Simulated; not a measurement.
# La2F3: a trial structure relaxed, part 2 of 3

Aim: relax a trial structure of La2F3 and see where it ends.

DFT PBE, scalar-relativistic, plane waves, PAW. The steps go on from the part before.

**3. Coarse relaxation**

Contents of input.yaml:

```yaml
crystal:
  lattice:
    - [3.98445168, 0.0, 0.0]
    - [-1.99222584, 3.45063638, 0.0]
    - [0.0, 0.0, 6.36639945]
  atoms:
    - { symbol: La, position: [0.66666667, 0.33333333, 0.75092733] }
    - { symbol: La, position: [0.33333333, 0.66666667, 0.24907267] }
    - { symbol: F, position: [0.66666667, 0.33333333, 0.35326445] }
    - { symbol: F, position: [0.33333333, 0.66666667, 0.64673555] }
    - { symbol: F, position: [0.0, 0.0, 0.0] }
basis:
  ecutwfc: 420
kpoints:
  mp_grid: { grid: [6, 6, 4] }
hamiltonian:
  xc: pbe
scf:
  occupations: { method: gaussian, width: 0.1 }
  lower_state_search: "off"
output:
  forces: true
  stress: true
  eigenvalues: true
relax:
  adjacent_minimum: "off"
  f_tol: 0.04
  max_steps: 70
  cell: { stress_tol: 0.4 }
```

Launch:

```
dft run input.yaml --threads 1 --pin off --max-ram 2560MiB --backend cpu --events-out ev --progress --plain --runs-dir out
```

Output:

```text
Warning: RAYON_NUM_THREADS=1 ignored (pool sized by the plan → 1); use --threads N
Engine: dft, x86_64-unknown-linux-gnu
Pseudopotentials: kind: paw
Pseudopotential: La, paw, valence charge 11, recommended cutoff 420 eV (normal), La.paw
Pseudopotential: F, paw, valence charge 7, recommended cutoff 420 eV (normal), F.paw
Functional definition: PBE
  parameter kappa = 0.804
  parameter beta = 0.06672455060314922
  exchange = pbe_x(kappa = kappa, mu = beta*pi^2/3)
  correlation = pbe_c(beta = beta)
Crystal: 5 atoms, lattice volume = 87.531 Å³
Basis set: ecut = 420 eV, 1725 PW (Γ), exchange–correlation on 54×54×90 points (8 copies of the dense FFT grid, shifted against one another)
Bands: 27, of which v1, the nominal top of the filled ones, is band 22 counted from 1 (21 counted from 0)
Symmetry: 12 space group operations
Space group: P-3m1 (ITA 164), of the structure as read, at distance tolerance 4.4e-5 Å
k-points: 24 of 144
Non-local potential: La, projectors of the file, l = 0: 3, l = 1: 2, l = 2: 2, l = 3: 3
Non-local potential: F, projectors of the file, l = 0: 2, l = 1: 2, l = 2: 1
PAW form: soft (Blöchl's): semilocal exchange-correlation on the pseudo side does not see the compensation charge
PAW one-centre angular grid: La, 590 points (default); XC on 64 Gauss nodes
PAW one-centre angular grid: F, 110 points (default); XC on 64 Gauss nodes
Initial density: superposition of atomic densities (neutral atoms: chi_scale 0, normalization atom), corrected by the library's trained network
Initial wavefunctions: pseudopotential atomic-orbital guess
Functional: x = pbe(κ = 0.804, μ = 0.2195149727645171), c = pbe(β = 0.06672455060314922)
SCF iter   1: F=—  HF=-14930.896284 eV  |F-HF|=—  |Δ(HF+E_count)|=         —  Δρ=7.04e-3  dr2=4.12e-2  ethr=1.77e-3  ⟨swp⟩=6.1  Hψ=2983  notcnv=0
preconditioner: auto → Kerker (q_TF=auto, 2.423 Å⁻¹)  [metal: Δε(μ)=0.066 eV  Ē_g=11.893 eV  σ=0.100 eV  W_gap=0.36  n_scr=22 (ndim 8)  ℏωp=22.8 eV  f_vac=0.000  D(μ)=5.55/eV (n_scr^D=54)]
SCF iter   2: F=—  HF=-14930.893316 eV  |F-HF|=—  |Δ(HF+E_count)|=   2.97e-3  Δρ=3.20e-3  dr2=7.34e-3  ethr=9.58e-5  ⟨swp⟩=3.4  Hψ=1332  notcnv=0  defer=5
SCF iter   3: F=—  HF=-14930.893683 eV  |F-HF|=—  |Δ(HF+E_count)|=   3.68e-4  Δρ=1.33e-3  dr2=1.61e-3  ethr=1.71e-5  ⟨swp⟩=2.2  Hψ=1164  notcnv=0  defer=5
SCF iter   4: F=—  HF=-14930.893884 eV  |F-HF|=—  |Δ(HF+E_count)|=   2.00e-4  Δρ=4.85e-4  dr2=2.19e-4  ethr=3.75e-6  ⟨swp⟩=2.2  Hψ=1022  notcnv=0  defer=5
SCF iter   5: F=—  HF=-14930.893916 eV  |F-HF|=—  |Δ(HF+E_count)|=   3.28e-5  Δρ=1.81e-4  dr2=3.33e-5  ethr=5.08e-7  ⟨swp⟩=2.5  Hψ=1083  notcnv=0  defer=5
SCF iter   6: F=—  HF=-14930.893752 eV  |F-HF|=—  |Δ(HF+E_count)|=   1.64e-4  Δρ=1.12e-4  dr2=8.17e-6  ethr=7.73e-8  ⟨swp⟩=2.0  Hψ=1077  notcnv=0  defer=5
SCF iter   7: F=—  HF=-14930.893751 eV  |F-HF|=—  |Δ(HF+E_count)|=   1.26e-6  Δρ=3.83e-5  dr2=1.57e-6  ethr=1.90e-8  ⟨swp⟩=2.0  Hψ=1089  notcnv=0  defer=5
SCF iter   8: F=—  HF=-14930.893751 eV  |F-HF|=—  |Δ(HF+E_count)|=   5.41e-8  Δρ=9.34e-6  dr2=1.54e-7  ethr=3.64e-9  ⟨swp⟩=2.0  Hψ=1088  notcnv=0  defer=5
SCF iter   9: F=-14930.893751 eV  HF=-14930.893751 eV  |F-HF|=8.61e-9  |Δ(HF+E_count)|=   1.08e-8  Δρ=2.32e-6  dr2=1.43e-8  ethr=2.33e-10  ⟨swp⟩=11.2  Hψ=3319  notcnv=0
SCF 1 converged in 9 iterations: F = -14930.893751 eV  dr2 = 1.43e-8
relax step   1: F+E_penalty+E_count = -14930.89375060 eV  Δ(F+E_penalty+E_count) = +0.000e0 eV  max|allowed force component| = 7.834e-1 eV/Å  Δτ_max = 0.0000 Å  P = +7.963 GPa  Ω = 87.531 Å³  (9 SCF iters, dr2 threshold 1.00e-7 eV, accepted)
Crystal: 5 atoms, lattice volume = 98.908 Å³
Basis set: ecut = 420 eV, 1943 PW (Γ), exchange–correlation on 54×54×90 points (8 copies of the dense FFT grid, shifted against one another)
Initial density: handed on by an earlier stage of this run
Initial wavefunctions: those handed on with the density
SCF iter   1: F=—  HF=-14931.612685 eV  |F-HF|=—  |Δ(HF+E_count)|=         —  Δρ=2.67e-2  dr2=3.21e0  ethr=3.10e-3  ⟨swp⟩=15.0  Hψ=4513  notcnv=0
preconditioner: auto → Kerker (q_TF=auto, 2.375 Å⁻¹)  [metal: Δε(μ)=0.029 eV  Ē_g=11.518 eV  σ=0.100 eV  W_gap=0.16  n_scr=22 (ndim 8)  ℏωp=21.4 eV  f_vac=0.000  D(μ)=8.19/eV (n_scr^D=98)]
SCF iter   2: F=—  HF=-14931.265421 eV  |F-HF|=—  |Δ(HF+E_count)|=   3.47e-1  Δρ=1.44e-2  dr2=1.21e0  ethr=3.10e-3  ⟨swp⟩=3.9  Hψ=1120  notcnv=0  defer=14
SCF iter   3: F=—  HF=-14931.111109 eV  |F-HF|=—  |Δ(HF+E_count)|=   1.54e-1  Δρ=1.12e-2  dr2=1.12e-1  ethr=2.82e-3  ⟨swp⟩=5.6  Hψ=1528  notcnv=0  defer=11
SCF iter   4: F=—  HF=-14931.088684 eV  |F-HF|=—  |Δ(HF+E_count)|=   2.24e-2  Δρ=3.58e-3  dr2=1.56e-2  ethr=2.60e-4  ⟨swp⟩=4.2  Hψ=1399  notcnv=0  defer=10
SCF iter   5: F=—  HF=-14931.086620 eV  |F-HF|=—  |Δ(HF+E_count)|=   2.06e-3  Δρ=1.35e-3  dr2=6.97e-3  ethr=3.62e-5  ⟨swp⟩=2.5  Hψ=1289  notcnv=0  defer=3
SCF iter   6: F=—  HF=-14931.085572 eV  |F-HF|=—  |Δ(HF+E_count)|=   1.05e-3  Δρ=7.84e-4  dr2=6.30e-4  ethr=1.62e-5  ⟨swp⟩=2.0  Hψ=918  notcnv=0  defer=3
SCF iter   7: F=—  HF=-14931.085503 eV  |F-HF|=—  |Δ(HF+E_count)|=   6.90e-5  Δρ=5.52e-4  dr2=1.97e-4  ethr=1.47e-6  ⟨swp⟩=2.0  Hψ=1157  notcnv=0  defer=3
SCF iter   8: F=—  HF=-14931.085381 eV  |F-HF|=—  |Δ(HF+E_count)|=   1.22e-4  Δρ=9.10e-5  dr2=9.48e-6  ethr=4.59e-7  ⟨swp⟩=2.0  Hψ=1113  notcnv=0  defer=3
SCF iter   9: F=—  HF=-14931.085382 eV  |F-HF|=—  |Δ(HF+E_count)|=   1.56e-6  Δρ=2.03e-5  dr2=6.30e-7  ethr=2.20e-8  ⟨swp⟩=2.9  Hψ=1136  notcnv=0  defer=3
SCF iter  10: F=-14931.085382 eV  HF=-14931.085382 eV  |F-HF|=5.07e-9  |Δ(HF+E_count)|=   7.68e-8  Δρ=4.24e-6  dr2=3.29e-8  ethr=1.16e-9  ⟨swp⟩=15.8  Hψ=4760  notcnv=0
the search or the solves at the SCF's close seem to have found levels that the self-consistency loop had missed (the run counts 1). By its estimate they hold under 1e-12 electrons; where the run keeps them, the occupations were computed again with them
SCF 2 converged in 10 iterations: F = -14931.085382 eV  dr2 = 3.29e-8
relax step   2: F+E_penalty+E_count = -14931.08538244 eV  Δ(F+E_penalty+E_count) = -1.916e-1 eV  max|allowed force component| = 3.000e-1 eV/Å  Δτ_max = 0.0790 Å  P = -4.089 GPa  Ω = 98.908 Å³  energy of the carried Pulay correction = -2.719e-2 eV  (10 SCF iters, dr2 threshold 5.00e-7 eV, accepted)
Crystal: 5 atoms, lattice volume = 94.775 Å³
Basis set: ecut = 420 eV, 1859 PW (Γ), exchange–correlation on 54×54×90 points (8 copies of the dense FFT grid, shifted against one another)
SCF iter   1: F=—  HF=-14932.106520 eV  |F-HF|=—  |Δ(HF+E_count)|=         —  Δρ=3.31e-2  dr2=3.52e0  ethr=3.10e-3  ⟨swp⟩=15.0  Hψ=4630  notcnv=0
preconditioner: auto → Kerker (q_TF=auto, 2.392 Å⁻¹)  [metal: Δε(μ)=0.017 eV  Ē_g=11.070 eV  σ=0.100 eV  W_gap=0.10  n_scr=22 (ndim 8)  ℏωp=21.9 eV  f_vac=0.000  D(μ)=5.66/eV (n_scr^D=54)]
SCF iter   2: F=—  HF=-14931.688835 eV  |F-HF|=—  |Δ(HF+E_count)|=   4.18e-1  Δρ=1.77e-2  dr2=1.68e0  ethr=3.10e-3  ⟨swp⟩=2.8  Hψ=1122  notcnv=0  defer=11
SCF iter   3: F=—  HF=-14931.417336 eV  |F-HF|=—  |Δ(HF+E_count)|=   2.71e-1  Δρ=1.71e-2  dr2=3.94e-1  ethr=3.10e-3  ⟨swp⟩=5.9  Hψ=1392  notcnv=0  defer=15
SCF iter   4: F=—  HF=-14931.350624 eV  |F-HF|=—  |Δ(HF+E_count)|=   6.67e-2  Δρ=5.55e-3  dr2=3.91e-2  ethr=9.17e-4  ⟨swp⟩=4.4  Hψ=1252  notcnv=0  defer=20
SCF iter   5: F=—  HF=-14931.348976 eV  |F-HF|=—  |Δ(HF+E_count)|=   1.65e-3  Δρ=2.08e-3  dr2=2.66e-2  ethr=9.10e-5  ⟨swp⟩=3.5  Hψ=1272  notcnv=0  defer=17
SCF iter   6: F=—  HF=-14931.344858 eV  |F-HF|=—  |Δ(HF+E_count)|=   4.12e-3  Δρ=1.02e-3  dr2=1.30e-3  ethr=6.19e-5  ⟨swp⟩=3.5  Hψ=1182  notcnv=0  defer=16
SCF iter   7: F=—  HF=-14931.344875 eV  |F-HF|=—  |Δ(HF+E_count)|=   1.71e-5  Δρ=8.44e-4  dr2=7.77e-4  ethr=3.02e-6  ⟨swp⟩=2.1  Hψ=1140  notcnv=0  defer=15
SCF iter   8: F=—  HF=-14931.344779 eV  |F-HF|=—  |Δ(HF+E_count)|=   9.65e-5  Δρ=1.85e-4  dr2=8.74e-5  ethr=1.81e-6  ⟨swp⟩=2.0  Hψ=1030  notcnv=0  defer=15
SCF iter   9: F=—  HF=-14931.344659 eV  |F-HF|=—  |Δ(HF+E_count)|=   1.19e-4  Δρ=5.57e-5  dr2=2.84e-6  ethr=2.03e-7  ⟨swp⟩=2.7  Hψ=1132  notcnv=0  defer=15
SCF iter  10: F=—  HF=-14931.344661 eV  |F-HF|=—  |Δ(HF+E_count)|=   1.16e-6  Δρ=1.68e-5  dr2=7.29e-7  ethr=1.16e-9  ⟨swp⟩=19.2  Hψ=5359  notcnv=0
SCF iter  11: F=-14931.344661 eV  HF=-14931.344661 eV  |F-HF|=1.15e-8  |Δ(HF+E_count)|=   8.64e-9  Δρ=4.58e-6  dr2=3.02e-8  ethr=1.16e-9  ⟨swp⟩=6.6  Hψ=2782  notcnv=0
the search or the solves at the SCF's close seem to have found levels that the self-consistency loop had missed (the run counts 1). By its estimate they hold under 1e-12 electrons; where the run keeps them, the occupations were computed again with them
SCF 3 converged in 11 iterations: F = -14931.344661 eV  dr2 = 3.02e-8
relax step   3: F+E_penalty+E_count = -14931.34466064 eV  Δ(F+E_penalty+E_count) = -2.593e-1 eV  max|allowed force component| = 3.418e-1 eV/Å  Δτ_max = 0.1437 Å  P = -3.363 GPa  Ω = 94.775 Å³  energy of the carried Pulay correction = -1.770e-2 eV  (11 SCF iters, dr2 threshold 5.00e-7 eV, accepted)
[... from here on, the SCF cycles and remarks between the steps are left out ...]
relax step   4: F+E_penalty+E_count = -14930.97473207 eV  Δ(F+E_penalty+E_count) = +3.699e-1 eV  max|allowed force component| = 2.636e0 eV/Å  Δτ_max = 0.1959 Å  P = +1.684 GPa  Ω = 86.053 Å³  energy of the carried Pulay correction = +3.792e-3 eV  (10 SCF iters, dr2 threshold 5.00e-7 eV, rejected (line search))
relax step   5: F+E_penalty+E_count = -14931.43833728 eV  Δ(F+E_penalty+E_count) = -9.368e-2 eV  max|allowed force component| = 2.517e-1 eV/Å  Δτ_max = 0.0395 Å  P = +0.180 GPa  Ω = 89.356 Å³  energy of the carried Pulay correction = -4.597e-3 eV  (12 SCF iters, accepted)
relax step   6: F+E_penalty+E_count = -14931.50251082 eV  Δ(F+E_penalty+E_count) = -6.417e-2 eV  max|allowed force component| = 1.679e-1 eV/Å  Δτ_max = 0.0789 Å  P = +0.674 GPa  Ω = 87.080 Å³  energy of the carried Pulay correction = +1.151e-3 eV  (9 SCF iters, dr2 threshold 5.00e-7 eV, accepted)
relax step   7: F+E_penalty+E_count = -14931.50998511 eV  Δ(F+E_penalty+E_count) = -7.474e-3 eV  max|allowed force component| = 1.160e-1 eV/Å  Δτ_max = 0.0129 Å  P = +0.279 GPa  Ω = 87.335 Å³  energy of the carried Pulay correction = +4.981e-4 eV  (6 SCF iters, dr2 threshold 5.00e-7 eV, accepted)
relax step   8: F+E_penalty+E_count = -14931.51176678 eV  Δ(F+E_penalty+E_count) = -1.782e-3 eV  max|allowed force component| = 5.584e-2 eV/Å  Δτ_max = 0.0257 Å  P = -0.046 GPa  Ω = 87.852 Å³  energy of the carried Pulay correction = -8.142e-4 eV  (6 SCF iters, dr2 threshold 5.00e-7 eV, accepted)
relax step   9: F+E_penalty+E_count = -14931.51209776 eV  Δ(F+E_penalty+E_count) = -3.310e-4 eV  max|allowed force component| = 7.561e-2 eV/Å  Δτ_max = 0.0132 Å  P = +0.167 GPa  Ω = 87.535 Å³  energy of the carried Pulay correction = -1.099e-5 eV  (8 SCF iters, dr2 threshold 1.95e-7 eV, rejected (line search))
relax step  10: F+E_penalty+E_count = -14931.51247093 eV  Δ(F+E_penalty+E_count) = -7.042e-4 eV  max|allowed force component| = 2.539e-3 eV/Å  Δτ_max = 0.0044 Å  P = -0.019 GPa  Ω = 87.744 Å³  energy of the carried Pulay correction = -5.419e-4 eV  (9 SCF iters, accepted)
relax step  11: F+E_penalty+E_count = -14931.53593696 eV  Δ(F+E_penalty+E_count) = -2.347e-2 eV  max|allowed force component| = 1.903e-3 eV/Å  Δτ_max = 0.0000 Å  P = +0.373 GPa  Ω = 87.744 Å³  stress off target by 1.25e0 GPa  SCF on the basis re-selected at this cell (its energy is not comparable with the rows above)  (7 SCF iters)
relax step  12: F+E_penalty+E_count = -14931.53945642 eV  Δ(F+E_penalty+E_count) = -3.519e-3 eV  max|allowed force component| = 3.286e-2 eV/Å  Δτ_max = 0.0062 Å  P = +0.018 GPa  Ω = 88.092 Å³  energy of the carried Pulay correction = -9.384e-4 eV  (6 SCF iters, dr2 threshold 5.00e-7 eV, accepted)
iter 1 solved again at ethr=5.68e-7 eV; its pass at ethr=3.10e-3 eV (dr2=2.44e-4 eV) is discarded
SCF iter   1: F=—  HF=-14931.540658 eV  |F-HF|=—  |Δ(HF+E_count)|=         —  Δρ=9.68e-5  dr2=1.21e-6  ethr=5.68e-7  ⟨swp⟩=6.2  Hψ=5165  notcnv=0
preconditioner: auto → LDOS  [metal: Δε(μ)=0.025 eV  Ē_g=11.477 eV  σ=0.100 eV  W_gap=0.14  n_scr=22 (ndim 8)  ℏωp=22.7 eV  f_vac=0.023  D(μ)=5.97/eV (n_scr^D=66)  β→1.0]
SCF iter   2: F=—  HF=-14931.540852 eV  |F-HF|=—  |Δ(HF+E_count)|=   1.94e-4  Δρ=2.45e-5  dr2=2.89e-7  ethr=2.81e-9  ⟨swp⟩=2.8  Hψ=1360  notcnv=0
SCF iter   3: F=—  HF=-14931.540852 eV  |F-HF|=—  |Δ(HF+E_count)|=   3.09e-8  Δρ=7.17e-6  dr2=5.11e-8  ethr=6.71e-10  ⟨swp⟩=2.0  Hψ=1083  notcnv=0
SCF iter   4: F=—  HF=-14931.540852 eV  |F-HF|=—  |Δ(HF+E_count)|=   1.08e-9  Δρ=3.37e-6  dr2=1.10e-8  ethr=1.19e-10  ⟨swp⟩=2.2  Hψ=1096  notcnv=0
SCF iter   5: F=—  HF=-14931.540852 eV  |F-HF|=—  |Δ(HF+E_count)|=  1.29e-10  Δρ=1.45e-6  dr2=4.53e-9  ethr=7.44e-12  ⟨swp⟩=7.7  Hψ=2715  notcnv=0
SCF iter   6: F=-14931.540852 eV  HF=-14931.540852 eV  |F-HF|=1.82e-11  |Δ(HF+E_count)|=  2.40e-10  Δρ=3.33e-7  dr2=1.19e-10  ethr=7.44e-12  ⟨swp⟩=5.0  Hψ=2190  notcnv=0
SCF 13 converged in 6 iterations: F = -14931.540852 eV  dr2 = 1.19e-10
relax step  13: F+E_penalty+E_count = -14931.54085189 eV  Δ(F+E_penalty+E_count) = -1.395e-3 eV  max|allowed force component| = 3.340e-2 eV/Å  Δτ_max = 0.0000 Å  P = +0.029 GPa  Ω = 88.092 Å³  stress off target by 3.88e-1 GPa  SCF on the basis re-selected at this cell (its energy is not comparable with the rows above)  (6 SCF iters)
basis re-selected at this cell: Δ(F+E_penalty+E_count) = -1.395e-3 eV, ΔP = +0.011 GPa vs the last step (what re-selecting the basis moved, of the pressure what is left beyond the Pulay correction that the steps carried, after the strain that the cell walked since its last selection, with what the two solves' SCF thresholds leave and, on support functions, any second-order correction that the steps lacked; it is no measure of the basis error at this ecutwfc). This SCF's stress stands 3.88e-1 GPa from its target on what of the cell is left free (relax.cell.stress_tol is 4.00e-1 GPa) and its largest allowed force component is 3.34e-2 eV/Å (relax.f_tol is 4.00e-2 eV/Å): within both
SCF converged after 6 iterations
Free energy (F): -14931.540852 eV
Harris-Foulkes:  -14931.540852 eV  (|F-HF|=1.82e-11)
Internal energy: -14931.510991 eV  (E = F + TS)
E sigma→0 (E₀):  -14931.525922 eV
Entropy (-TS):   -0.029860 eV (-5.972 meV/atom)
Fermi energy:    12.569208 eV
--- Per-component energies (eV) ---
  E_band       = -95.872933
  E_kinetic    = 1007.341114
  E_local      = -2286.045252  (includes V_loc(G=0)·N_el)
  E_nonlocal   = 416.239702
  E_hartree    = 848.996849
  E_xc         = -518.676412
  E_vxc        = -603.005097  (∫ρ·V_xc dr)
  E_paw        = -11437.489160  (= ΣΔE_a)
  E_vpaw       = -328.403080  (= ΣTr[D̂ρ^β])
  E_aug_tail   = 0.006187  (compensation charges beyond the density's cutoff)
  E_ewald      = -2961.884018
  E_smearing   = -0.029860  (= −TS)
  E_closure    = 0.000000  (closes the sum)
  Σ components = -14931.540852   (vs F -14931.540852, Δ=0.00e0)
--- Forces (eV/Å), atoms counted from 1 ---
  atom   1  La     0.00000000     0.00000000    -0.03340039
  atom   2  La     0.00000000    -0.00000000     0.03340039
  atom   3  F      0.00000000    -0.00000000    -0.01731572
  atom   4  F     -0.00000000     0.00000000     0.01731572
  atom   5  F      0.00000000    -0.00000000     0.00000000
  max |Σ_I F_I| component: 3.30e-17 eV/Å
--- Stress (GPa, compression-positive) ---
       -0.150506      -0.000000      -0.000000
       -0.000000      -0.150506      -0.000000
       -0.000000      -0.000000       0.388071
  P = ⅓ Tr σ = 0.0290 GPa (0.290 kbar)
--- Band table (eV; the first three rows and the last of 24) ---
  k-point 0: bands = ["-21.1339", "-20.9351", "-14.2088", "-13.3439", "-12.8631", "-4.6279", "-4.4199", "-4.4199", "-4.3315", "-4.3210", "-4.3210", "3.9109", "4.0422", "4.0422", "4.5177", "4.8880", "4.8880", "5.6286", "5.6286", "5.7857", "11.9713", "12.3967", "13.1400", "13.1782", "13.1782", "13.5415", "14.1214"]
  k-point 1: bands = ["-21.1192", "-20.9512", "-14.1942", "-13.3589", "-12.8606", "-4.7418", "-4.4091", "-4.4091", "-4.3320", "-4.3320", "-4.2090", "3.8788", "3.9979", "3.9979", "4.5772", "4.9823", "4.9823", "5.5839", "5.5839", "5.6794", "12.2804", "12.5040", "13.1969", "13.1969", "13.2442", "13.4369", "14.1033"]
  k-point 2: bands = ["-21.1010", "-20.9708", "-14.1791", "-13.3742", "-12.8582", "-4.8176", "-4.3936", "-4.3936", "-4.3476", "-4.3476", "-4.1245", "3.8516", "3.9589", "3.9589", "4.6369", "5.0858", "5.0858", "5.5246", "5.5246", "5.5704", "12.6019", "12.7148", "13.2158", "13.2158", "13.2490", "13.4281", "14.0939"]
  k-point 23: bands = ["-20.8477", "-20.8477", "-14.2896", "-13.2590", "-13.2590", "-5.0582", "-4.9514", "-4.9514", "-4.8591", "-4.5597", "-4.5597", "4.0713", "4.2732", "4.2732", "4.9109", "5.0166", "5.0166", "5.9029", "5.9029", "5.9557", "12.6117", "12.6117", "12.9390", "13.1806", "13.8177", "13.8177", "13.9742"]
--- Relaxed structure (11 steps of the walk, 9 accepted, 2 SCFs on fresh bases) ---
  F+E_penalty+E_count = -14931.54085189 eV   max|allowed force component| = 3.340e-2 eV/Å   (the final SCF, on the basis selected at the relaxed cell)
  cell:  # Å, volume = 88.0923 Å³
    - [3.8245770685956266, 2.4052324824787853e-33, 1.5390283975181683e-17]
    - [-1.9122885342978133, 3.312180900135232, -7.695141987590837e-18]
    - [2.4590760092842064e-17, 1.2887062527783846e-32, 6.954089630005142]
  atoms:
    - { symbol: La, position: [0.6666666666666665, 0.3333333333333333, 0.7875021495074972] }
    - { symbol: La, position: [0.3333333333333333, 0.6666666666666666, 0.21249785049250264] }
    - { symbol: F, position: [0.6666666666666665, 0.3333333333333333, 0.39405080797653064] }
    - { symbol: F, position: [0.3333333333333333, 0.6666666666666666, 0.6059491920234696] }
    - { symbol: F, position: [-3.074420483403192e-35, -1.5604597375916938e-34, -2.397833611994909e-18] }
```

It took 2.1 min on 1 thread of Intel Xeon at 2.50GHz (Skylake/Cascade Lake), shared host; peak memory 0.41 GiB.

Step by step:

```
step  energy from step 1 (eV/cell)  largest force component (eV/Å)  pressure (GPa)  volume (Å³)
   1                        0.0000                          0.7834            7.96        87.53
   2                       -0.1916                          0.3000           -4.09        98.91
   3                       -0.4509                          0.3418           -3.36        94.78
   4                       -0.0810                          2.6362            1.68        86.05
   5                       -0.5446                          0.2517            0.18        89.36
   6                       -0.6088                          0.1679            0.67        87.08
   7                       -0.6162                          0.1160            0.28        87.34
   8                       -0.6180                          0.0558           -0.05        87.85
   9                       -0.6183                          0.0756            0.17        87.54
  10                       -0.6187                          0.0025           -0.02        87.74
  11                       -0.6422                          0.0019            0.37        87.74
  12                       -0.6457                          0.0329            0.02        88.09
  13                       -0.6471                          0.0334            0.03        88.09
```

Step 1 is the start. Steps 11, 13 each repeat the geometry before them on a plane-wave basis chosen anew, so the energy can jump there without any move. Steps 4, 9 were tried and not accepted.

|  | before | after | change |
| --- | --- | --- | --- |
| a (Å) | 3.984 | 3.825 | -4.0 % |
| b (Å) | 3.984 | 3.825 | -4.0 % |
| c (Å) | 6.366 | 6.954 | +9.2 % |
| volume (Å³/atom) | 17.51 | 17.62 | +0.6 % |
| shortest distance (Å) | 2.394 | 2.544 | +6.2 % |
| space group (0.01 Å) | P-3m1 | P-3m1 | same |

Forces and stress were held to the start's 12 operations: a distortion of lower symmetry was not tested.

[end of part 2 of 3]
